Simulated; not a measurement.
# C₃H₈MgO₂: one molecule under many settings, part 2 of 2

Gaussian basis; the settings change from run to run. The steps go on from the part before.

## 9. SPW92/pcseg-2

Options: multiplicity 3, restricted open-shell orbitals.

Input file in.yaml:

```yaml
crystal:
  periodic: [false, false, false]
  atoms:
    - {symbol: C, position_ang: [-0.397417, -0.036553, 1.725226]}
    - {symbol: C, position_ang: [0.085109, -0.703275, 0.446359]}
    - {symbol: C, position_ang: [1.602444, -0.672450, 0.348738]}
    - {symbol: O, position_ang: [-0.487675, -0.106324, -0.661108]}
    - {symbol: Mg, position_ang: [-1.090166, 0.852962, -2.009364]}
    - {symbol: O, position_ang: [-1.638076, 1.820339, -3.380231]}
    - {symbol: H, position_ang: [-0.084560, 1.012224, 1.742176]}
    - {symbol: H, position_ang: [-1.487780, -0.070366, 1.782622]}
    - {symbol: H, position_ang: [0.009225, -0.530239, 2.612121]}
    - {symbol: H, position_ang: [-0.226214, -1.761209, 0.482797]}
    - {symbol: H, position_ang: [1.956344, 0.363285, 0.337291]}
    - {symbol: H, position_ang: [2.068614, -1.184861, 1.194780]}
    - {symbol: H, position_ang: [1.933384, -1.158361, -0.571966]}
    - {symbol: H, position_ang: [-2.256131, 2.145629, -4.020543]}
basis:
  gaussian: {orbitals: pcseg-2}
magnetization: {spin_polarized: false, initial_magnetization: 2}
hamiltonian: {xc: {name: SPW92}}
output: {forces: true}
```

Run with:

```sh
dft run in.yaml --threads 4 --pin off --events-out ev --progress --plain --max-ram 11315MiB
```

The program printed:

```text
Functional definition: SPW92
  name "SPW92"
  cite "Dirac, Proc. Camb. Phil. Soc. 26, 376 (1930) doi:10.1017/S0305004100016108"
  cite "Slater, Phys. Rev. 81, 385 (1951) doi:10.1103/PhysRev.81.385"
  cite "Perdew & Wang, Phys. Rev. B 45, 13244 (1992) doi:10.1103/PhysRevB.45.13244"
  exchange = slater_x
  correlation = pw_c
1421 factors; their error is unknown
mean field evaluation 1: about -12668.5948 eV, gradient 1.1e2 eV
mean field evaluation 2: about -12516.3493 eV, gradient 2.1e2 eV
mean field evaluation 4: about -12691.9414 eV, gradient 3.3e1 eV
mean field evaluation 8: about -12693.9580 eV, gradient 2.0e1 eV
mean field evaluation 16: about -12695.5192 eV, gradient 4.7e0 eV
mean field evaluation 32: about -12695.5575 eV, gradient 4.5e-5 eV
mean field evaluation 64: about -12695.3168 eV, gradient 8.1e0 eV
mean field evaluation 96: about -12695.5152 eV, gradient 2.8e-2 eV
mean field evaluation 128: about -12535.6189 eV, gradient 1.5e2 eV
mean field evaluation 160: about -12642.2314 eV, gradient 8.5e1 eV
mean field evaluation 192: about -12694.6852 eV, gradient 1.6e1 eV
mean field -12695.55749156 eV, -466.5531324568 hartree, gradient 1.7e-6 eV, S^2 2.000000; 9 other end points of the search recorded, 0 dependent functions left out
the calculation of the forces begins
reference -12695.55755041 eV, -466.5531346195 hartree; 28, 26 occupied and 253, 255 virtual orbitals, 1421 factors
Total energy: -12695.55755041 eV, -466.5531346195 hartree
Atom 0 at    -0.397417    -0.036553     1.725226 Å, force    -0.357587    -0.230333    -0.116443 eV/Å
Atom 1 at     0.085109    -0.703275     0.446359 Å, force     0.725917     1.687959    -0.715637 eV/Å
Atom 2 at     1.602444    -0.672450     0.348738 Å, force    -0.379158    -0.289632    -0.060431 eV/Å
Atom 3 at    -0.487675    -0.106324    -0.661108 Å, force     1.071884    -1.973350     2.795980 eV/Å
Atom 4 at    -1.090166     0.852962    -2.009364 Å, force    -0.300179     0.275960    -0.403807 eV/Å
Atom 5 at    -1.638076     1.820339    -3.380231 Å, force     0.291578     0.505683    -0.602640 eV/Å
Atom 6 at    -0.084560     1.012224     1.742176 Å, force     0.097925     0.185359    -0.133674 eV/Å
Atom 7 at    -1.487780    -0.070366     1.782622 Å, force    -0.278183     0.043643     0.035215 eV/Å
Atom 8 at     0.009225    -0.530239     2.612121 Å, force     0.170278    -0.222692     0.144994 eV/Å
Atom 9 at    -0.226214    -1.761209     0.482797 Å, force    -0.353926    -0.474353    -0.079788 eV/Å
Atom 10 at     1.956344     0.363285     0.337291 Å, force    -0.018144     0.238985    -0.019209 eV/Å
Atom 11 at     2.068614    -1.184861     1.194780 Å, force     0.074175    -0.151700     0.256514 eV/Å
Atom 12 at     1.933384    -1.158361    -0.571966 Å, force     0.108439    -0.083639    -0.244752 eV/Å
Atom 13 at    -2.256131     2.145629    -4.020543 Å, force    -0.853020     0.488110    -0.856322 eV/Å
Dipole moment:     0.176304    -0.343586     0.566249 e Å
```

It took 25 s on 4 threads of Arm Neoverse V2, shared host; peak memory 1 GiB.

Largest force 3.586 eV/Å, dipole 3.29 D.

## 10. PBEsol/def2-SVP

This run has high accuracy.

Edit in.yaml of step 9 so:

```diff
@@ -18,5 +18,4 @@
 basis:
-  gaussian: {orbitals: pcseg-2}
-magnetization: {spin_polarized: false, initial_magnetization: 2}
-hamiltonian: {xc: {name: SPW92}}
-output: {forces: true}
+  gaussian: {orbitals: def2-SVP}
+hamiltonian: {xc: {name: PBEsol}}
+accuracy: high
```

Same command.

The program printed:

```text
Functional definition: PBEsol
  name "PBEsol"
  cite "Perdew et al., Phys. Rev. Lett. 100, 136406 (2008) doi:10.1103/PhysRevLett.100.136406"
  cite "Perdew, Burke & Ernzerhof, Phys. Rev. Lett. 77, 3865 (1996) doi:10.1103/PhysRevLett.77.3865"
  parent pbesol
  exchange = pbesol_x
  correlation = pbesol_c
3033 factors; integrals over basis functions are off by at most 3.8e-9 eV
mean field evaluation 1: about -12701.5791 eV, gradient 9.9e1 eV
mean field evaluation 2: about -12557.6698 eV, gradient 2.4e2 eV
mean field evaluation 4: about -12721.9209 eV, gradient 2.1e1 eV
mean field evaluation 8: about -12722.9049 eV, gradient 8.7e-1 eV
mean field evaluation 16: about -12722.8974 eV, gradient 3.0e-4 eV
mean field -12722.89736320 eV, -467.5578542079 hartree, gradient 8.9e-8 eV, S^2 0.000000; 0 other end points of the search recorded, 0 dependent functions left out
reference -12722.89736826 eV, -467.5578543938 hartree; 27, 27 occupied and 101, 101 virtual orbitals, 3033 factors
Total energy: -12722.89736826 eV, -467.5578543938 hartree
```

Run time: 3.6 s. Hardware: 4 threads of Arm Neoverse V2, shared host; peak memory 0.45 GiB.

## 11. All runs side by side

| level | charge | multiplicity | geometry | functions | energy (eV) | time |
| --- | --- | --- | --- | --- | --- | --- |
| PBEsol/STO-3G | 0 | 1 | relaxed | 42 | -12563.794 | 0.65 s |
| r2SCANh/def2-SVP | 0 | 1 | relaxed | 128 | -12769.829 | 7.5 s |
| revPBE0/cc-pVDZ | 0 | 1 | relaxed | 128 | -12789.220 | 3.6 s |
| PBEsol/6-31++G** | 0 | 1 | relaxed | 166 | -12730.398 | 12 s |
| SVWN5/def2-TZVPD | 0 | 1 | relaxed | 298 | -12700.106 | 1.9 s |
| B3LYP5/cc-pVTZ | 0 | 1 | shaken | 296 | -12778.040 | 3.5 s |
| CAM-B3LYP/6-31G | 0 | 1 | relaxed | 74 | -12776.623 | 1.1 s |
| SPW92/pcseg-2 | 0 | 3 | relaxed | 281 | -12695.558 | 25 s |
| PBEsol/def2-SVP | 0 | 1 | relaxed | 128 | -12722.897 | 3.6 s |

## 12. What came out

The summary covers parts 1 to 2.

| quantity | value |
| --- | --- |
| runs | 9 |
| quickest | PBEsol/STO-3G, 0.65 s |
| slowest | SPW92/pcseg-2, 25 s |
| spread of total energies, same state and geometry | 225.4 eV |
| dipole, same state and geometry | 0.74 to 1.38 D |

In words: SPW92/pcseg-2 took 38 times as long as PBEsol/STO-3G. The jobs differ in tasks and options as well as level. The totals spread over 225 eV; they can't be compared across methods or bases. Some of these runs are scalar-relativistic and others not, which shifts the totals of all-electron atoms past neon by several eV an atom and more; core potentials, where a basis has them, take the core out of the total altogether. At the PBE0-D4/def2-TZVP geometry and in the same state, the sound runs without point charges leave forces up to 6.22 eV/Å (PBEsol/STO-3G). At that geometry and state the dipole changes by 87 % between the lowest and highest value.
